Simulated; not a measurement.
**Molecular dynamics of Ca8H15, charge -1**

Input:

```yaml
accuracy: low
crystal:
  lattice:
    - [-5.925, -3.581, 0.0]
    - [5.925, -3.581, 0.0]
    - [0.0, 0.0, 6.776]
  atoms:
    - { symbol: Ca, position: [0.2561, 0.4939, 0.1071] }
    - { symbol: Ca, position: [0.9939, 0.2561, 0.6071] }
    - { symbol: Ca, position: [0.0061, 0.7439, 0.3929] }
    - { symbol: Ca, position: [0.7439, 0.5061, 0.8929] }
    - { symbol: H, position: [0.19635, 0.55365, 0.4269] }
    - { symbol: H, position: [0.05365, 0.19635, 0.9269] }
    - { symbol: H, position: [0.94635, 0.80365, 0.0731] }
    - { symbol: H, position: [0.80365, 0.44635, 0.5731] }
    - { symbol: H, position: [0.88815, 0.86185, 0.6766] }
    - { symbol: H, position: [0.86185, 0.38815, 0.1766] }
    - { symbol: H, position: [0.11185, 0.13815, 0.3234] }
    - { symbol: Ca, position: [0.7561, 0.9939, 0.1071] }
    - { symbol: Ca, position: [0.4939, 0.7561, 0.6071] }
    - { symbol: Ca, position: [0.5061, 0.2439, 0.3929] }
    - { symbol: Ca, position: [0.2439, 0.0061, 0.8929] }
    - { symbol: H, position: [0.69635, 0.05365, 0.4269] }
    - { symbol: H, position: [0.55365, 0.69635, 0.9269] }
    - { symbol: H, position: [0.44635, 0.30365, 0.0731] }
    - { symbol: H, position: [0.30365, 0.94635, 0.5731] }
    - { symbol: H, position: [0.38815, 0.36185, 0.6766] }
    - { symbol: H, position: [0.36185, 0.88815, 0.1766] }
    - { symbol: H, position: [0.63815, 0.11185, 0.8234] }
    - { symbol: H, position: [0.61185, 0.63815, 0.3234] }
total_charge: -1
basis:
  ecutwfc: 500.0
kpoints:
  mp_grid: { grid: [2, 2, 2] }
hamiltonian:
  xc: r2scan
scf:
  occupations: { method: fermi_dirac, width: 0.05 }
  lower_state_search: "off"
  max_iter: 68
md:
  timestep: 0.5
  n_steps: 190
  ensemble: nvt_nose_hoover
  temperature: 900.0
  initial_velocities: zero
  seed: 899107
  nose_hoover: { tau: 100.0, chain_length: 1 }
```

Command:

```bash
$ dft run input.yaml --threads 2 --pin off --max-ram 5120MiB --backend cpu --events-out ev --progress --plain --runs-dir out
```

It starts from an unrelaxed structure (largest force component 0.21 eV/Å).

Output, in part (step lines):

```
md step     0: t =     0.00 fs  T =     0.0 K  F+E_penalty+E_count = -14820.22442061 eV  E_kin = 0.000000 eV  conserved = -14820.22442061 eV  (8 SCF iters)
md step     1: t =     0.50 fs  T =     0.1 K  F+E_penalty+E_count = -14820.22460326 eV  E_kin = 0.000182 eV  conserved = -14820.22442099 eV  (3 SCF iters)
md step     2: t =     1.00 fs  T =     0.3 K  F+E_penalty+E_count = -14820.22514528 eV  E_kin = 0.000723 eV  conserved = -14820.22442210 eV  (3 SCF iters)
md step     3: t =     1.50 fs  T =     0.6 K  F+E_penalty+E_count = -14820.22602912 eV  E_kin = 0.001605 eV  conserved = -14820.22442384 eV  (4 SCF iters)
md step     4: t =     2.00 fs  T =     1.0 K  F+E_penalty+E_count = -14820.22722624 eV  E_kin = 0.002801 eV  conserved = -14820.22442613 eV  (4 SCF iters)
md step     5: t =     2.50 fs  T =     1.5 K  F+E_penalty+E_count = -14820.22869801 eV  E_kin = 0.004271 eV  conserved = -14820.22442886 eV  (2 SCF iters)
md step     6: t =     3.00 fs  T =     2.1 K  F+E_penalty+E_count = -14820.23039711 eV  E_kin = 0.005968 eV  conserved = -14820.22443202 eV  (2 SCF iters)
md step     7: t =     3.50 fs  T =     2.8 K  F+E_penalty+E_count = -14820.23226914 eV  E_kin = 0.007839 eV  conserved = -14820.22443552 eV  (2 SCF iters)
[... lines left out ...]
```

The steps, from the saved trajectory:

```tsv
time (fs)	T (K)	potential energy less start (eV)	conserved less start (meV/atom)
0	0	0.000	0.00
3	2	-0.006	0.00
6	6	-0.018	0.00
9	8	-0.023	0.00
12	7	-0.019	0.00
15	5	-0.014	0.00
18	5	-0.015	0.00
21	8	-0.022	0.00
24	10	-0.027	0.00
27	9	-0.025	0.00
30	9	-0.023	0.00
33	10	-0.026	0.00
36	13	-0.032	0.00
39	14	-0.037	0.00
42	14	-0.035	0.00
45	12	-0.029	0.00
48	12	-0.026	0.00
51	12	-0.027	0.00
54	13	-0.029	0.00
57	13	-0.027	0.00
60	12	-0.023	0.00
63	12	-0.021	0.00
66	12	-0.020	0.00
69	11	-0.016	0.00
72	10	-0.011	0.00
75	9	-0.008	0.00
78	10	-0.010	0.00
81	11	-0.011	0.00
84	10	-0.007	0.00
87	8	0.000	0.00
90	7	0.004	0.00
93	9	0.000	0.00
```

The run went to its last step. The conserved energy stayed within 0.0018 meV per atom of its start (net change -0.00057 meV per atom), so the integration is sound. The mean temperature of the second half is 99 % below the set value. A run of 0.095 ps of so small a system gives no equilibrium averages. Limits of this set-up: a small cell, in which the defect meets its images, a typed lattice constant that wasn't relaxed here, low accuracy level, charged cell in a uniform background, uncorrected.

Mean squared displacements from the first frame to the last, about the centre of mass: Ca 0.01 Å², H 0.00 Å².

Last frame:

```xyz
23
Lattice="-5.9250 -3.5810 0.0000 5.9250 -3.5810 0.0000 0.0000 0.0000 6.7760" Properties=species:S:1:pos:R:3
Ca 1.415 -2.686 0.697
Ca -4.373 -4.478 4.162
Ca 4.315 -2.686 2.744
Ca -1.422 -4.497 5.997
H 2.086 -2.686 2.874
H 0.820 -0.871 6.300
H -0.818 -6.267 0.537
H -2.097 -4.435 3.849
H -0.184 -6.267 4.599
H -2.771 -4.420 1.187
H 0.214 -0.898 2.190
Ca 1.434 -6.267 0.795
Ca 1.552 -4.475 4.162
Ca -1.504 -2.686 2.551
Ca -1.422 -0.874 5.997
H -3.812 -2.686 2.940
H 0.820 -4.501 6.300
H -0.826 -2.686 0.432
H 3.828 -4.518 3.849
H -0.116 -2.686 4.530
H 3.154 -4.532 1.187
H -3.110 -2.686 5.612
H 0.214 -4.473 2.190
```

Time of the run: 14 min on 2 threads of Intel(R) Xeon(R) Platinum 8488C (Sapphire Rapids), with other jobs on the host, peak memory 0.99 GiB.
